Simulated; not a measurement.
**GeF+ (singlet): RKS PBE0, RPA-PBE over a scan of the distance Ge1–F2, cc-pVDZ**

Aim: run GeF+ (singlet) with these functionals over a scan of the distance Ge1–F2, and hold them against the top wave-function level at the same points.

The runs use an electronic-structure code, Gaussian basis; cc-pVDZ, all electrons in the functionals, frozen cores in the correlation of double hybrids and RPA.

To be run: RKS PBE0, RPA-PBE, at 1.334 Å; 1.479 Å; 1.676 Å; 1.881 Å; 2.000 Å; 2.304 Å; 2.726 Å; 3.135 Å; 3.614 Å; 4.626 Å; 5.631 Å (not every functional at every point).

41 further runs of the same task are left out: 18 for a known fault of the program, 20 that didn't finish, 3 set aside as unsound or not needed.

**1. What is computed**

The geometry derives from a PBE0/def2-TZVP stationary point (not a proven minimum). One bond is set to the value named and the two fragments are kept rigid. No spin-orbit coupling is included. The filled d shell of Ge may be among the frozen orbitals whatever the setting's name suggests; the logs give the count.

2 atoms, charge 1, spin multiplicity 1.

Atoms are counted from 1 here; the program's logs count them from 0.

Bond lengths: Ge1–F2 1.676 Å.

No dispersion term is added.

The geometry shown and the zero of energy belong to the point 1.676 Å. The yardstick, RCCSDTQ, and other wave-function levels (R restricted, U unrestricted, valence and pair active spaces) come from earlier runs.

**2. RKS PBE0, 2.304 Å**

Input file in.yaml:

```yaml
crystal:
  periodic: [false, false, false]
  atoms:
    - {symbol: Ge, position_ang: [0.000000, 0.000000, 0.000000]}
    - {symbol: F, position_ang: [0.000000, 0.000000, 2.304000]}
basis:
  gaussian: {orbitals: cc-pVDZ}
total_charge: 1
hamiltonian: {xc: {name: PBE0}}
```

Run with:

```
$ dft run in.yaml --threads 1 --pin off --events-out ev --progress --plain --max-ram 2393MiB
```

What it wrote:

```text
Functional definition: PBE0
  name "PBE0"
  cite "Adamo & Barone, J. Chem. Phys. 110, 6158 (1999) doi:10.1063/1.478522"
  cite "Perdew, Burke & Ernzerhof, Phys. Rev. Lett. 77, 3865 (1996) doi:10.1103/PhysRevLett.77.3865"
  parent pbe
  parameter a = 0.25
  parameter kappa = 0.804
  parameter beta = 0.06672455060314922
  exchange = (1 - a)*pbe_x(kappa = kappa, mu = beta*pi^2/3) + a*exact_x
  correlation = pbe_c(beta = beta)
458 factors; integrals over basis functions are off by at most 1.0e-3 eV
mean field evaluation 1: about -59195.4474 eV, gradient 9.7e1 eV
mean field evaluation 2: about -58903.5682 eV, gradient 1.9e2 eV
mean field evaluation 4: about -59213.8046 eV, gradient 8.4e0 eV
mean field evaluation 8: about -59213.9726 eV, gradient 2.9e-1 eV
mean field evaluation 16: about -59213.9814 eV, gradient 3.7e-4 eV
mean field -59213.98142663 eV, -2176.0736807507 hartree, gradient 2.6e-6 eV, S^2 0.000000; 0 other end points of the search recorded, 0 dependent functions left out
reference -59213.98144393 eV, -2176.0736813864 hartree; 20, 20 occupied and 21, 21 virtual orbitals, 458 factors
Total energy: -59213.98144393 eV, -2176.0736813864 hartree
```

It took 0.84 s on 1 thread of Intel Xeon Platinum 8259CL at 2.50GHz, shared host.

**3. RKS PBE0, 2.726 Å**

Input file in.yaml:

```yaml
crystal:
  periodic: [false, false, false]
  atoms:
    - {symbol: Ge, position_ang: [0.000000, 0.000000, 0.000000]}
    - {symbol: F, position_ang: [0.000000, 0.000000, 2.726000]}
basis:
  gaussian: {orbitals: cc-pVDZ}
total_charge: 1
hamiltonian: {xc: {name: PBE0}}
```

The command is unchanged.

What it wrote:

```text
Functional definition: PBE0
  name "PBE0"
  cite "Adamo & Barone, J. Chem. Phys. 110, 6158 (1999) doi:10.1063/1.478522"
  cite "Perdew, Burke & Ernzerhof, Phys. Rev. Lett. 77, 3865 (1996) doi:10.1103/PhysRevLett.77.3865"
  parent pbe
  parameter a = 0.25
  parameter kappa = 0.804
  parameter beta = 0.06672455060314922
  exchange = (1 - a)*pbe_x(kappa = kappa, mu = beta*pi^2/3) + a*exact_x
  correlation = pbe_c(beta = beta)
460 factors; integrals over basis functions are off by at most 1.0e-3 eV
mean field evaluation 1: about -59192.9909 eV, gradient 9.7e1 eV
mean field evaluation 2: about -58887.4978 eV, gradient 1.8e2 eV
mean field evaluation 4: about -59209.5381 eV, gradient 3.2e1 eV
mean field evaluation 8: about -59209.5385 eV, gradient 3.2e1 eV
mean field evaluation 16: about -59211.9621 eV, gradient 2.6e-5 eV
mean field -59211.96205998 eV, -2175.9994703948 hartree, gradient 2.6e-5 eV, S^2 0.000000; 0 other end points of the search recorded, 0 dependent functions left out
reference -59211.96207661 eV, -2175.9994710060 hartree; 20, 20 occupied and 21, 21 virtual orbitals, 460 factors
Total energy: -59211.96207661 eV, -2175.9994710060 hartree
```

Run time: 0.96 s. Hardware: 1 thread of Intel Xeon Platinum 8259CL at 2.50GHz, shared host.

**4. RKS PBE0, 3.135 Å**

Input file in.yaml:

```yaml
crystal:
  periodic: [false, false, false]
  atoms:
    - {symbol: Ge, position_ang: [0.000000, 0.000000, 0.000000]}
    - {symbol: F, position_ang: [0.000000, 0.000000, 3.135000]}
basis:
  gaussian: {orbitals: cc-pVDZ}
total_charge: 1
hamiltonian: {xc: {name: PBE0}}
```

Same command.

What it wrote:

```text
Functional definition: PBE0
  name "PBE0"
  cite "Adamo & Barone, J. Chem. Phys. 110, 6158 (1999) doi:10.1063/1.478522"
  cite "Perdew, Burke & Ernzerhof, Phys. Rev. Lett. 77, 3865 (1996) doi:10.1103/PhysRevLett.77.3865"
  parent pbe
  parameter a = 0.25
  parameter kappa = 0.804
  parameter beta = 0.06672455060314922
  exchange = (1 - a)*pbe_x(kappa = kappa, mu = beta*pi^2/3) + a*exact_x
  correlation = pbe_c(beta = beta)
459 factors; integrals over basis functions are off by at most 8.1e-4 eV
mean field evaluation 1: about -59191.5126 eV, gradient 9.8e1 eV
mean field evaluation 2: about -58878.0521 eV, gradient 1.8e2 eV
mean field evaluation 4: about -59203.1821 eV, gradient 5.1e1 eV
mean field evaluation 8: about -59203.1851 eV, gradient 5.1e1 eV
mean field evaluation 16: about -59210.5957 eV, gradient 3.1e-6 eV
mean field -59210.59570454 eV, -2175.9492577585 hartree, gradient 7.6e-6 eV, S^2 0.000000; 1 other end points of the search recorded, 0 dependent functions left out
reference -59210.59572157 eV, -2175.9492583845 hartree; 20, 20 occupied and 21, 21 virtual orbitals, 459 factors
Total energy: -59210.59572157 eV, -2175.9492583845 hartree
```

Run time: 1.7 s. Hardware: 1 thread of Intel Xeon Platinum 8259CL at 2.50GHz, shared host.

**5. RKS PBE0, 3.614 Å**

Input file in.yaml:

```yaml
crystal:
  periodic: [false, false, false]
  atoms:
    - {symbol: Ge, position_ang: [0.000000, 0.000000, 0.000000]}
    - {symbol: F, position_ang: [0.000000, 0.000000, 3.614000]}
basis:
  gaussian: {orbitals: cc-pVDZ}
total_charge: 1
hamiltonian: {xc: {name: PBE0}}
```

Same command.

What it wrote, cut to the lines that bear on the results:

```text
Functional definition: PBE0
  name "PBE0"
  cite "Adamo & Barone, J. Chem. Phys. 110, 6158 (1999) doi:10.1063/1.478522"
  cite "Perdew, Burke & Ernzerhof, Phys. Rev. Lett. 77, 3865 (1996) doi:10.1103/PhysRevLett.77.3865"
  parent pbe
[...]
459 factors; integrals over basis functions are off by at most 1.5e-4 eV
[...]
mean field -59209.61321694 eV, -2175.9131520054 hartree, gradient 1.6e-5 eV, S^2 0.000000; 2 other end points of the search recorded, 0 dependent functions left out
reference -59209.61323539 eV, -2175.9131526832 hartree; 20, 20 occupied and 21, 21 virtual orbitals, 459 factors
Total energy: -59209.61323539 eV, -2175.9131526832 hartree
```

Run time: 1.4 s. Hardware: 1 thread of Intel Xeon Platinum 8259CL at 2.50GHz, shared host.

**6. RKS PBE0, 4.626 Å**

Input file in.yaml:

```yaml
crystal:
  periodic: [false, false, false]
  atoms:
    - {symbol: Ge, position_ang: [0.000000, 0.000000, 0.000000]}
    - {symbol: F, position_ang: [0.000000, 0.000000, 4.626000]}
basis:
  gaussian: {orbitals: cc-pVDZ}
total_charge: 1
hamiltonian: {xc: {name: PBE0}}
```

Launched as before.

What it wrote, cut to the lines that bear on the results:

```text
Functional definition: PBE0
  name "PBE0"
  cite "Adamo & Barone, J. Chem. Phys. 110, 6158 (1999) doi:10.1063/1.478522"
  cite "Perdew, Burke & Ernzerhof, Phys. Rev. Lett. 77, 3865 (1996) doi:10.1103/PhysRevLett.77.3865"
  parent pbe
[...]
456 factors; integrals over basis functions are off by at most 2.8e-4 eV
[...]
mean field -59208.71462319 eV, -2175.8801292940 hartree, gradient 1.8e-6 eV, S^2 0.000000; 2 other end points of the search recorded, 0 dependent functions left out
reference -59208.71464099 eV, -2175.8801299482 hartree; 20, 20 occupied and 21, 21 virtual orbitals, 456 factors
Total energy: -59208.71464099 eV, -2175.8801299482 hartree
```

It took 1.9 s on 1 thread of Intel Xeon Platinum 8259CL at 2.50GHz, shared host.

**7. RKS PBE0, 5.631 Å**

Input file in.yaml:

```yaml
crystal:
  periodic: [false, false, false]
  atoms:
    - {symbol: Ge, position_ang: [0.000000, 0.000000, 0.000000]}
    - {symbol: F, position_ang: [0.000000, 0.000000, 5.631000]}
basis:
  gaussian: {orbitals: cc-pVDZ}
total_charge: 1
hamiltonian: {xc: {name: PBE0}}
```

Same command.

What it wrote, cut to the lines that bear on the results:

```text
Functional definition: PBE0
  name "PBE0"
  cite "Adamo & Barone, J. Chem. Phys. 110, 6158 (1999) doi:10.1063/1.478522"
  cite "Perdew, Burke & Ernzerhof, Phys. Rev. Lett. 77, 3865 (1996) doi:10.1103/PhysRevLett.77.3865"
  parent pbe
[...]
456 factors; integrals over basis functions are off by at most 1.1e-4 eV
[...]
mean field -59208.40715099 eV, -2175.8688298991 hartree, gradient 6.7e-6 eV, S^2 0.000000; 4 other end points of the search recorded, 0 dependent functions left out
reference -59208.40716863 eV, -2175.8688305474 hartree; 20, 20 occupied and 21, 21 virtual orbitals, 456 factors
Total energy: -59208.40716863 eV, -2175.8688305474 hartree
```

Run time: 3.6 s. Hardware: 1 thread of Intel Xeon Platinum 8259CL at 2.50GHz, shared host.

**8. RPA-PBE, 1.334 Å**

Input file in.yaml:

```yaml
crystal:
  periodic: [false, false, false]
  atoms:
    - {symbol: Ge, position_ang: [0.000000, 0.000000, 0.000000]}
    - {symbol: F, position_ang: [0.000000, 0.000000, 1.334000]}
basis:
  gaussian: {orbitals: cc-pVDZ}
total_charge: 1
hamiltonian: {xc: {name: PBE}}
correlation: {method: rpa, electrons: outside_noble_gas}
```

The command is unchanged.

What it wrote, cut to the lines that bear on the results:

```text
Functional definition: PBE
  name "PBE"
  cite "Perdew, Burke & Ernzerhof, Phys. Rev. Lett. 77, 3865 (1996) doi:10.1103/PhysRevLett.77.3865"
  parent pbe
[...]
463 factors; integrals over basis functions are off by at most 5.3e-4 eV
[...]
mean field -59210.14017774 eV, -2175.9325174573 hartree, gradient 1.5e-6 eV, S^2 0.000000; 0 other end points of the search recorded, 0 dependent functions left out
15 core orbitals not correlated, not the lowest: weight in the atoms' cores, before any rotation towards them, 0.512 or more for the frozen orbitals, at most 0.473 for the correlated occupied ones
reference -59166.13066397 eV, -2174.3151976570 hartree; 5, 5 occupied and 21, 21 virtual orbitals, 463 factors
Total energy: -59175.94840791 eV, -2174.6759930923 hartree
```

Run time: 1.1 s. Hardware: 1 thread of Intel Xeon Platinum 8259CL at 2.50GHz, shared host.

**9. RPA-PBE, 1.479 Å**

in.yaml, as its differences from that of step 8:

```diff
@@ -4,3 +4,3 @@
     - {symbol: Ge, position_ang: [0.000000, 0.000000, 0.000000]}
-    - {symbol: F, position_ang: [0.000000, 0.000000, 1.334000]}
+    - {symbol: F, position_ang: [0.000000, 0.000000, 1.479000]}
 basis:
```

Same command.

What it wrote, cut to the lines that bear on the results:

```text
Functional definition: PBE
  name "PBE"
  cite "Perdew, Burke & Ernzerhof, Phys. Rev. Lett. 77, 3865 (1996) doi:10.1103/PhysRevLett.77.3865"
  parent pbe
[...]
463 factors; integrals over basis functions are off by at most 7.2e-4 eV
[...]
mean field -59213.89171816 eV, -2176.0703840249 hartree, gradient 4.3e-6 eV, S^2 0.000000; 0 other end points of the search recorded, 0 dependent functions left out
15 core orbitals not correlated: weight in the atoms' cores, before any rotation towards them, 0.601 or more for the frozen orbitals, at most 0.393 for the correlated occupied ones
reference -59169.60333743 eV, -2174.4428160528 hartree; 5, 5 occupied and 21, 21 virtual orbitals, 463 factors
Total energy: -59179.73269188 eV, -2174.8150629630 hartree
```

Wall time 1.1 s (1 thread of Intel Xeon Platinum 8259CL at 2.50GHz, shared host).

**10. RPA-PBE, 1.676 Å**

in.yaml, as its differences from that of step 9:

```diff
@@ -4,3 +4,3 @@
     - {symbol: Ge, position_ang: [0.000000, 0.000000, 0.000000]}
-    - {symbol: F, position_ang: [0.000000, 0.000000, 1.479000]}
+    - {symbol: F, position_ang: [0.000000, 0.000000, 1.676300]}
 basis:
```

Launched as before.

What it wrote, cut to the lines that bear on the results:

```text
Functional definition: PBE
  name "PBE"
  cite "Perdew, Burke & Ernzerhof, Phys. Rev. Lett. 77, 3865 (1996) doi:10.1103/PhysRevLett.77.3865"
  parent pbe
[...]
460 factors; integrals over basis functions are off by at most 9.0e-4 eV
[...]
mean field -59215.41267998 eV, -2176.1262783411 hartree, gradient 6.4e-6 eV, S^2 0.000000; 0 other end points of the search recorded, 0 dependent functions left out
15 core orbitals not correlated: weight in the atoms' cores, before any rotation towards them, 0.896 or more for the frozen orbitals, at most 0.101 for the correlated occupied ones
reference -59170.67790855 eV, -2174.4823058132 hartree; 5, 5 occupied and 21, 21 virtual orbitals, 460 factors
Total energy: -59181.23279974 eV, -2174.8701909099 hartree
```

Wall time 1.1 s (1 thread of Intel Xeon Platinum 8259CL at 2.50GHz, shared host).

(Continued in part 2 of 2.)
